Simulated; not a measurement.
# Mo(110) (Im-3m bulk, slab 7 Å thick) with one adsorbed CO in a 2 × 2 cell: what a tunnelling microscope would see, part 2 of 4

Aim: relax Mo(110) (Im-3m bulk, slab 7 Å thick) with one adsorbed CO in a 2 × 2 cell, then simulate its STM images at several biases, and see how charge moves on adsorption.

DFT PBE, scalar-relativistic, plane waves, PAW.

### Step 3. Densities by energy window

The COD entry's cell or inner coordinates are ideal or old and differ from later refinements, so a difference from it is no clean test against experiment.

The windows are in eV from the zero of bias; a denser mesh resolves them.

Contents of input.yaml:

```yaml
crystal:
  lattice:
    - [5.44210364, 0.0, 0.0]
    - [-1.81403454, 5.13086452, 0.0]
    - [0.0, 0.0, 27.5751885522]
  atoms:
    - { symbol: Mo, position: [0.25, 0.25, 0.3263803612] }
    - { symbol: Mo, position: [0.25, 0.75, 0.3263803612] }
    - { symbol: Mo, position: [0.75, 0.25, 0.3263803612] }
    - { symbol: Mo, position: [0.75, 0.75, 0.3263803612] }
    - { symbol: Mo, position: [0.0, 0.0, 0.406950234] }
    - { symbol: Mo, position: [0.0, 0.5, 0.406950234] }
    - { symbol: Mo, position: [0.5, 0.0, 0.406950234] }
    - { symbol: Mo, position: [0.5, 0.5, 0.406950234] }
    - { symbol: Mo, position: [0.25, 0.25, 0.4893027464] }
    - { symbol: Mo, position: [0.25, 0.75, 0.4884593148] }
    - { symbol: Mo, position: [0.75, 0.25, 0.4875955555] }
    - { symbol: Mo, position: [0.75, 0.75, 0.4893027464] }
    - { symbol: Mo, position: [0.004289934, -0.004289934, 0.5687820075] }
    - { symbol: Mo, position: [-0.0059044131, 0.4940955869, 0.5676905446] }
    - { symbol: Mo, position: [0.5059044131, 0.0059044131, 0.5676905446] }
    - { symbol: Mo, position: [0.495710066, 0.504289934, 0.5687820075] }
    - { symbol: C, position: [0.25, 0.75, 0.6217031778] }
    - { symbol: O, position: [0.25, 0.75, 0.6652513774] }
basis:
  ecutwfc: 420.0
  fft_grid_basis: typed
kpoints:
  mp_grid: { grid: [12, 12, 1] }
hamiltonian:
  xc: pbe
  pseudopotentials: { kind: paw }
scf:
  occupations: { method: gaussian, width: 0.1 }
output:
  forces: true
  eigenvalues: true
  band_densities:
    - { e_range: [-2.0, -1.0] }
    - { e_range: [-1.0, -0.5] }
    - { e_range: [-0.5, -0.25] }
    - { e_range: [-0.25, 0.0] }
    - { e_range: [0.0, 0.25] }
    - { e_range: [0.25, 0.5] }
    - { e_range: [0.5, 1.0] }
    - { e_range: [1.0, 1.5] }
  band_residual_tolerance: 1.0e-05
  write_potential: true
  elf: true
  write_density: true
  volumetric_format: npy
efield:
  axis: 3
  dipole_correction: true
  ramp_width: 0.04
checkpoint:
  read: start.run
  write: ck
  compress: false
  write_wavefunctions: false
  write_every: 100000
```

Command:

```sh
dft run input.yaml --threads 4 --pin off --max-ram 8847MiB --backend cpu --events-out ev --progress --plain --runs-dir out
```

The program printed:

```text
Warning: RAYON_NUM_THREADS=4 ignored (pool sized by the plan → 4); use --threads N
Engine: dft, x86_64-unknown-linux-gnu
Pseudopotentials: kind: paw
Pseudopotential: Mo, paw, valence charge 14, recommended cutoff 420 eV (normal), Mo.paw
Pseudopotential: C, paw, valence charge 4, recommended cutoff 420 eV (normal), C.paw
Pseudopotential: O, paw, valence charge 6, recommended cutoff 420 eV (normal), O.paw
Functional definition: PBE
  parameter kappa = 0.804
  parameter beta = 0.06672455060314922
  exchange = pbe_x(kappa = kappa, mu = beta*pi^2/3)
  correlation = pbe_c(beta = beta)
Crystal: 18 atoms, lattice volume = 769.974 Å³
Basis set: ecut = 420 eV, 15037 PW (Γ), exchange–correlation on 80×80×384 points (8 copies of the dense FFT grid, shifted against one another)
Bands: 141, of which v1, the nominal top of the filled ones, is band 117 counted from 1 (116 counted from 0)
Symmetry: 4 space group operations
Space group: Cmm2 (ITA 35), of the structure as read, at distance tolerance 9.2e-5 Å
k-points: 43 of 144
Non-local potential: Mo, projectors of the file, l = 0: 3, l = 1: 2, l = 2: 2, l = 3: 1
Non-local potential: C, projectors of the file, l = 0: 2, l = 1: 2, l = 2: 1
Non-local potential: O, projectors of the file, l = 0: 2, l = 1: 2, l = 2: 1
PAW form: soft (Blöchl's): semilocal exchange-correlation on the pseudo side does not see the compensation charge
PAW one-centre angular grid: Mo, 590 points (default); XC on 64 Gauss nodes
PAW one-centre angular grid: C, 110 points (default); XC on 64 Gauss nodes
PAW one-centre angular grid: O, 110 points (default); XC on 64 Gauss nodes
Initial density: read from a saved state, or passed on in memory by an earlier SCF of this step, an earlier step, the calling program or the single point that the run made first
Stability of the state it starts from, as read at its close in the unpolarized treatment: not read negative (Ritz values of 1 − χ₀K, real part plus size of imaginary part, from 1.2 to 1.7, by its mixing steps under the symmetry group of the SCF that read it)
Initial wavefunctions: pseudopotential atomic-orbital guess
Functional: x = pbe(κ = 0.804, μ = 0.2195149727645171), c = pbe(β = 0.06672455060314922)
iter 1 solved again at ethr=1.37e-5 eV; its pass at ethr=3.10e-3 eV (dr2=3.21e-2 eV) is discarded
SCF iter   1: F=—  HF=-80104.698045 eV  |F-HF|=—  |Δ(HF+E_count)|=         —  Δρ=8.31e-4  dr2=3.49e-2  ethr=1.37e-5  p=-0.174 e·Å  D=-4.08e-2 V/Å  ΔV_dip=1.12 eV  dr2_dipole=2.18e-3  V_vac-E_F(+/−)=5.85/4.73 eV  ⟨swp⟩=3.5  Hψ=41087  notcnv=0
efield: sawtooth ramp at fractional position 0.9800 (handed on by an earlier solve), width 0.0400; the density the first Hamiltonian is built on has a dipole p = -0.174 e·Å; the dipole correction subtracts the counter field D = -4.08e-2 V/Å, which shifts the + side's vacuum level by +1.12 eV against the − side's; the planar-averaged density in the ramp window peaks in size at 2.9e-6 e/Å³
preconditioner: auto → LDOS  [metal: Δε(μ)=0.007 eV  Ē_g=4.141 eV  σ=0.100 eV  W_gap=0.04  n_scr=134 (ndim 8)  ℏωp=13.6 eV  f_vac=0.592  D(μ)=16.01/eV (n_scr^D=90)  β→1.0]
SCF iter   2: F=—  HF=-80104.695769 eV  |F-HF|=—  |Δ(HF+E_count)|=   2.28e-3  Δρ=3.11e-4  dr2=7.35e-4  ethr=1.37e-5  p=-0.174 e·Å  D=-4.10e-2 V/Å  ΔV_dip=1.13 eV  dr2_dipole=1.43e-6  V_vac-E_F(+/−)=5.83/4.70 eV  ⟨swp⟩=2.0  Hψ=6496  notcnv=0
SCF iter   3: F=—  HF=-80104.695996 eV  |F-HF|=—  |Δ(HF+E_count)|=   2.27e-4  Δρ=1.17e-4  dr2=2.89e-4  ethr=3.14e-7  p=-0.175 e·Å  D=-4.10e-2 V/Å  ΔV_dip=1.13 eV  dr2_dipole=1.21e-6  V_vac-E_F(+/−)=5.83/4.69 eV  ⟨swp⟩=2.8  Hψ=11371  notcnv=0
SCF iter   4: F=—  HF=-80104.695989 eV  |F-HF|=—  |Δ(HF+E_count)|=   6.69e-6  Δρ=4.87e-5  dr2=4.51e-5  ethr=1.24e-7  p=-0.175 e·Å  D=-4.10e-2 V/Å  ΔV_dip=1.13 eV  dr2_dipole=1.15e-7  V_vac-E_F(+/−)=5.82/4.69 eV  ⟨swp⟩=2.1  Hψ=8368  notcnv=0
SCF iter   5: F=—  HF=-80104.696964 eV  |F-HF|=—  |Δ(HF+E_count)|=   9.75e-4  Δρ=2.70e-5  dr2=1.61e-5  ethr=1.93e-8  p=-0.175 e·Å  D=-4.10e-2 V/Å  ΔV_dip=1.13 eV  dr2_dipole=2.64e-7  V_vac-E_F(+/−)=5.82/4.69 eV  ⟨swp⟩=3.1  Hψ=11411  notcnv=0
SCF iter   6: F=—  HF=-80104.696971 eV  |F-HF|=—  |Δ(HF+E_count)|=   6.99e-6  Δρ=9.70e-6  dr2=1.57e-6  ethr=6.89e-9  p=-0.175 e·Å  D=-4.10e-2 V/Å  ΔV_dip=1.13 eV  dr2_dipole=9.99e-8  V_vac-E_F(+/−)=5.82/4.69 eV  ⟨swp⟩=2.0  Hψ=8352  notcnv=0
SCF iter   7: F=—  HF=-80104.696973 eV  |F-HF|=—  |Δ(HF+E_count)|=   1.96e-6  Δρ=3.63e-6  dr2=1.38e-7  ethr=6.72e-10  p=-0.175 e·Å  D=-4.10e-2 V/Å  ΔV_dip=1.13 eV  dr2_dipole=1.59e-8  V_vac-E_F(+/−)=5.82/4.69 eV  ⟨swp⟩=2.0  Hψ=8450  notcnv=0
SCF iter   8: F=-80104.696973 eV  HF=-80104.696973 eV  |F-HF|=7.47e-8  |Δ(HF+E_count)|=   4.13e-7  Δρ=1.30e-6  dr2=2.27e-8  ethr=4.27e-11  p=-0.175 e·Å  D=-4.10e-2 V/Å  ΔV_dip=1.13 eV  dr2_dipole=8.43e-10  V_vac-E_F(+/−)=5.82/4.69 eV  ⟨swp⟩=22.4  Hψ=55127  notcnv=0
SCF 1 converged in 8 iterations: F = -80104.696973 eV  dr2 = 2.27e-8
NSCF: frozen V_eff on 40 k-points
efield: sawtooth ramp at fractional position 0.9800 (kept from the solve that this one continues, or follows in the run), width 0.0400; the density the first Hamiltonian is built on has a dipole p = -0.175 e·Å; the dipole correction subtracts the counter field D = -4.10e-2 V/Å, which shifts the + side's vacuum level by +1.13 eV against the − side's; the planar-averaged density in the ramp window peaks in size at 2.9e-6 e/Å³
WARN: The input density's exchange-correlation potential varies sharply where the density is thin. Do not read a vacuum level from v_tot or v_xc, or from such a field of the output density. On a cell that repeats whose density bears no net charge and no dipole along the vacuum's axis use v_es (v_loc + v_h of the components); under efield.dipole_correction with no amplitude use v_es + v_field, which holds any external_charges[].barrier, or the levels of the report's work_function block, which leave it out; under a non-zero efield.amplitude the vacuum is tilted and has no level; on a cell that repeats and bears such a dipole with no correction it is tilted too, and efield.dipole_correction with no amplitude gives each side of its ramp a level where efield: is served; in a cell that repeats whose density bears a net charge (total_charge, or a fill off its count) it is curved and has none; of a slab under crystal.periodic whose density bears no net charge use v_es, which has a level on each side, short of where the two are joined; of another it falls or rises all the way out and has none; of a slab beside external_charges read slab_vacuum_level instead, which it has where they leave it neutral. The grid or the basis barely resolves most such structure, and the values can differ between equally converged runs; as a rule a tighter scf.convergence.dr2_threshold does not remove it. Where the density itself ripples (under the LDA too) a higher basis.ecutwfc lessens it. The files hold the spikes' plane waves up to the density's cutoff. Files: v_tot and the like, and their columns of v_z.tsv (output.write_potential); v_xc and the like, and their columns of v_comp_z.tsv (output.write_potential_components); where files of the output density stand in their place, no point of their own thin density is over the threshold below, and this is of outcome.potential() and, of a run that writes arrays (npy), the arrays of these names. Measured: with its Gaussian average of σ = 0.25 Å subtracted twice, the exchange-correlation potential is over 0.1 eV at 35 of the grid points where the equally averaged density (valence and model cores) is under 1e-3 e/Å³, and 0.125 eV at the most among them, at an averaged density of 1.3e-7 e/Å³. See output.write_potential in the manual, Limitations
SCF converged after 8 iterations
Free energy (F): -80104.696973 eV
Harris-Foulkes:  -80104.696973 eV  (|F-HF|=7.47e-8)
Internal energy: -80104.617422 eV  (E = F + TS)
E sigma→0 (E₀):  -80104.657197 eV
Entropy (-TS):   -0.079552 eV (-4.420 meV/atom)
Fermi energy:    3.635950 eV
Dipole field:    D = -0.041013 V/Å  (p = -0.174517 e·Å, saw-weighted, corrected)
Work function:   Φ+ = 5.8191 eV   Φ− = 4.6881 eV
Levels:          The Fermi level and band energies are counted from a zero that moves with the ramp; work functions are not
--- Per-component energies (eV) ---
  E_band       = -4824.561559
  E_kinetic    = 7297.735112
  E_local      = -369725.622285  (includes V_loc(G=0)·N_el)
  E_nonlocal   = 2366.590706
  E_hartree    = 180696.633576
  E_xc         = -3043.649333
  E_vxc        = -3798.637343  (∫ρ·V_xc dr)
  E_paw        = -51477.942388  (= ΣΔE_a)
  E_vpaw       = -2346.320381  (= ΣTr[D̂ρ^β])
  E_aug_tail   = 0.003094  (compensation charges beyond the density's cutoff)
  E_efield     = 0.003579  (sawtooth field / dipole correction)
  E_vefield    = -11.606152  (∫n·V_field dr)
  E_ewald      = 153781.630517
  E_smearing   = -0.079552  (= −TS)
  E_closure    = -0.000000  (closes the sum)
  Σ components = -80104.696973   (vs F -80104.696973, Δ=0.00e0)
--- Forces (eV/Å), atoms counted from 1 ---
  atom   1  Mo     0.00000000    -0.00000000     0.49150500
  atom   2  Mo     0.00000000    -0.00000000     0.36923918
  atom   3  Mo     0.00000000    -0.00000000     0.39777463
  atom   4  Mo     0.00000000    -0.00000000     0.49150500
  atom   5  Mo     0.00265419    -0.00187680    -0.49077371
  atom   6  Mo    -0.01838632    -0.02600219    -0.34027133
  atom   7  Mo     0.01838632     0.02600219    -0.34027133
  atom   8  Mo    -0.00265419     0.00187680    -0.49077371
  atom   9  Mo    -0.00000000     0.00000000     0.03769990
  atom  10  Mo     0.00000000    -0.00000000    -0.00919127
  atom  11  Mo    -0.00000000     0.00000000     0.06570460
  atom  12  Mo     0.00000000    -0.00000000     0.03769990
  atom  13  Mo     0.00120613    -0.00085286     0.02234771
  atom  14  Mo    -0.01421632    -0.02010492    -0.11111080
  atom  15  Mo     0.01421632     0.02010492    -0.11111080
  atom  16  Mo    -0.00120613     0.00085286     0.02234771
  atom  17  C      0.00000000     0.00000000    -0.05553862
  atom  18  O     -0.00000000     0.00000000     0.01321688
  max |Σ_I F_I| component: 1.04e-6 eV/Å
--- Band table (eV; the first three rows and the last of 43) ---
  k-point 0: bands = ["-57.6798", "-57.5694", "-57.4801", "-57.4678", "-57.4660", "-57.4333", "-57.4187", "-57.3798", "-57.3640", "-57.3350", "-57.2798", "-57.2692", "-57.2522", "-57.2343", "-57.1573", "-57.1449", "-32.3383", "-32.3151", "-32.3124", "-32.2894", "-32.2843", "-32.2107", "-32.1611", "-32.0540", "-31.9854", "-31.9659", "-31.9545", "-31.9114", "-31.8751", "-31.8744", "-31.8362", "-31.8055", "-31.6768", "-31.5428", "-31.4704", "-31.4476", "-31.4382", "-31.4112", "-31.4086", "-31.4037", "-31.4032", "-31.3763", "-31.3617", "-31.3545", "-31.3510", "-31.3438", "-31.2045", "-31.1779", "-31.0700", "-31.0623", "-31.0535", "-31.0498", "-31.0495", "-31.0169", "-31.0016", "-30.9848", "-30.9210", "-30.9034", "-30.8742", "-30.8421", "-30.8379", "-30.8294", "-30.7595", "-30.7309", "-18.6498", "-5.9046", "-3.1794", "-2.7935", "-2.4259", "-2.3638", "-1.8496", "-1.5393", "-1.4012", "-1.4011", "-1.3670", "-1.3478", "-1.2975", "-1.2936", "-1.2873", "-0.9792", "-0.5800", "-0.3799", "-0.3545", "-0.3417", "-0.3403", "-0.1409", "-0.0584", "0.3620", "0.3744", "0.3766", "0.4083", "0.4627", "0.7224", "0.8128", "0.8226", "0.8338", "0.9268", "1.4298", "1.6534", "1.7014", "2.0504", "2.0627", "2.1660", "2.1884", "2.5185", "2.6532", "2.7592", "2.7737", "2.7762", "3.1189", "3.7027", "3.8019", "3.9827", "4.1185", "4.1684", "4.5881", "4.5882", "4.6221", "4.6248", "4.7534", "4.8156", "4.9548", "4.9776", "5.1430", "5.1522", "5.1626", "5.1629", "5.1750", "5.2696", "5.3079", "5.3441", "5.3569", "5.3629", "5.3668", "5.3827", "5.5118", "5.5862", "5.8285", "5.8342", "5.9522", "6.1366"]
  k-point 1: bands = ["-57.6767", "-57.5672", "-57.4845", "-57.4681", "-57.4646", "-57.4329", "-57.4197", "-57.3780", "-57.3623", "-57.3366", "-57.2799", "-57.2694", "-57.2521", "-57.2343", "-57.1591", "-57.1467", "-32.3274", "-32.3091", "-32.2998", "-32.2814", "-32.2703", "-32.2048", "-32.1515", "-32.0450", "-31.9775", "-31.9588", "-31.9432", "-31.9034", "-31.8792", "-31.8640", "-31.8361", "-31.8082", "-31.6768", "-31.5472", "-31.5091", "-31.4757", "-31.4224", "-31.4148", "-31.4096", "-31.3956", "-31.3732", "-31.3664", "-31.3642", "-31.3583", "-31.3539", "-31.3446", "-31.2022", "-31.1735", "-31.0807", "-31.0726", "-31.0630", "-31.0581", "-31.0428", "-31.0199", "-31.0116", "-30.9946", "-30.9252", "-30.9109", "-30.8828", "-30.8493", "-30.8479", "-30.8316", "-30.7693", "-30.7407", "-18.6497", "-5.8956", "-3.1377", "-2.7674", "-2.4198", "-2.3642", "-1.7953", "-1.4925", "-1.3712", "-1.3520", "-1.3307", "-1.3101", "-1.2730", "-1.2532", "-1.2410", "-0.9273", "-0.5334", "-0.3552", "-0.3438", "-0.3123", "-0.2800", "-0.1265", "-0.0219", "0.3733", "0.3864", "0.4080", "0.4421", "0.4925", "0.7132", "0.8311", "0.8378", "0.8781", "0.9382", "1.3904", "1.6624", "1.6996", "2.0376", "2.0561", "2.1074", "2.1822", "2.4615", "2.5999", "2.6597", "2.7224", "2.7943", "3.0238", "3.6127", "3.7724", "3.8708", "4.0419", "4.3095", "4.3984", "4.5170", "4.5697", "4.6430", "4.6732", "4.7709", "4.8638", "4.8986", "4.9241", "5.0630", "5.0923", "5.1113", "5.2174", "5.2510", "5.2958", "5.3294", "5.3566", "5.3868", "5.3977", "5.4244", "5.4709", "5.5523", "5.6700", "5.8220", "5.8781", "5.9880"]
  k-point 2: bands = ["-57.6678", "-57.5607", "-57.4959", "-57.4713", "-57.4599", "-57.4312", "-57.4225", "-57.3729", "-57.3572", "-57.3411", "-57.2813", "-57.2709", "-57.2507", "-57.2333", "-57.1645", "-57.1520", "-32.2973", "-32.2897", "-32.2755", "-32.2496", "-32.2272", "-32.1876", "-32.1263", "-32.0235", "-31.9535", "-31.9432", "-31.9044", "-31.8974", "-31.8809", "-31.8374", "-31.8331", "-31.8086", "-31.6752", "-31.5619", "-31.5510", "-31.5133", "-31.4394", "-31.4319", "-31.4074", "-31.3909", "-31.3801", "-31.3728", "-31.3570", "-31.3476", "-31.3357", "-31.3071", "-31.1959", "-31.1655", "-31.1157", "-31.0894", "-31.0874", "-31.0816", "-31.0390", "-31.0367", "-31.0287", "-31.0196", "-30.9433", "-30.9386", "-30.9094", "-30.8876", "-30.8587", "-30.8307", "-30.7932", "-30.7640", "-18.6496", "-5.8711", "-3.0276", "-2.6827", "-2.4085", "-2.3593", "-1.6398", "-1.3560", "-1.2851", "-1.2657", "-1.2095", "-1.2068", "-1.1728", "-1.1320", "-1.1034", "-0.7771", "-0.3989", "-0.3339", "-0.2739", "-0.2082", "-0.1518", "-0.0683", "0.0854", "0.4108", "0.4289", "0.5014", "0.5180", "0.5642", "0.6894", "0.8983", "0.9153", "0.9660", "0.9922", "1.3015", "1.6513", "1.6911", "1.9551", "1.9897", "2.0187", "2.1504", "2.3731", "2.4219", "2.4234", "2.5560", "2.7768", "2.8709", "3.3956", "3.5957", "3.7171", "3.9340", "4.0409", "4.1944", "4.2824", "4.3111", "4.4932", "4.6478", "4.6570", "4.6900", "4.7341", "4.8005", "4.8384", "4.9520", "5.0459", "5.0986", "5.1787", "5.2364", "5.2680", "5.2961", "5.3512", "5.3729", "5.4223", "5.4628", "5.5505", "5.6167", "5.6967", "5.7373", "5.9105"]
  k-point 42: bands = ["-57.5665", "-57.5372", "-57.4896", "-57.4711", "-57.4652", "-57.4524", "-57.4445", "-57.4321", "-57.2821", "-57.2803", "-57.2772", "-57.2629", "-57.2554", "-57.2515", "-57.2410", "-57.2341", "-32.0466", "-32.0287", "-32.0255", "-31.9978", "-31.9827", "-31.9810", "-31.7693", "-31.7549", "-31.7547", "-31.7237", "-31.7095", "-31.6900", "-31.6666", "-31.6574", "-31.6429", "-31.6420", "-31.6282", "-31.5992", "-31.5625", "-31.5552", "-31.5176", "-31.5108", "-31.4442", "-31.4206", "-31.4044", "-31.3678", "-31.3620", "-31.3543", "-31.3445", "-31.3379", "-31.3367", "-31.3197", "-31.3147", "-31.3031", "-31.2957", "-31.2659", "-31.2404", "-31.2321", "-31.1990", "-31.1732", "-31.1451", "-31.1340", "-31.1321", "-31.1309", "-31.1093", "-31.0983", "-31.0293", "-31.0223", "-18.6490", "-5.7754", "-2.6920", "-2.3643", "-2.3214", "-1.1809", "-1.1581", "-0.4914", "-0.4372", "-0.2339", "-0.2205", "-0.1312", "-0.0915", "-0.0386", "-0.0255", "0.1964", "0.2048", "0.4356", "0.4518", "0.5083", "0.6325", "0.6579", "0.7218", "0.7927", "0.8169", "0.9074", "0.9572", "1.1377", "1.1653", "1.2676", "1.4233", "1.5065", "1.6416", "1.6510", "1.6868", "1.7411", "1.8629", "2.1924", "2.1989", "2.1995", "2.3400", "2.3748", "2.4359", "2.4613", "2.6298", "2.6777", "2.7045", "2.7244", "2.7344", "2.8106", "2.9183", "2.9360", "2.9441", "2.9595", "3.0584", "3.1555", "3.4672", "3.5109", "3.5197", "3.8459", "3.8776", "3.8892", "3.9271", "3.9494", "4.0897", "4.1597", "4.1905", "4.2161", "4.3630", "4.4590", "4.5427", "4.5701", "4.9796", "5.0236", "5.1931", "5.4399", "5.4518"]
--- Band densities, each state counted as filled ---
  window                                       electrons  max residual (eV)  cut levels
  e_range: [-2, -1]                            21.027778             2.5e-9           0
  e_range: [-1, -0.5]                           6.597222             3.3e-9           0
  e_range: [-0.5, -0.25]                        3.069444             3.4e-9           0
  e_range: [-0.25, 0]                           4.208333             6.0e-9           0
  e_range: [0, 0.25]                            3.388889             4.5e-6           0
  e_range: [0.25, 0.5]                          5.055556             3.5e-6           0
  e_range: [0.5, 1]                            10.361111             3.5e-6           0
  e_range: [1, 1.5]                            12.000000             4.2e-6           0
```

It took 3.1 min on 4 threads of Intel Xeon 6975P-C (Granite Rapids), shared host; peak memory 5.4 GiB.

Read from this run: work function 5.82 eV (top face), 4.69 eV (bottom face); dipole along +c -0.175 e·Å per cell.

band_densities.tsv:

```
# window	n_electrons	max_residual_ev	n_cut_levels
# fermi_ev = 3.635950
# range_zeros_ev = 3.635950
# range_zeros_ev: from where a range's energies are measured, in spin up and in spin down where the run solves two channels
e_range_-2_-1	21.027778	2.459e-9	0
e_range_-1_-0.5	6.597222	3.327e-9	0
e_range_-0.5_-0.25	3.069444	3.381e-9	0
e_range_-0.25_0	4.208333	6.037e-9	0
e_range_0_0.25	3.388889	4.535e-6	0
e_range_0.25_0.5	5.055556	3.498e-6	0
e_range_0.5_1	10.361111	3.515e-6	0
e_range_1_1.5	12.000000	4.207e-6	0
```

(Part 2 of 4 ends here.)
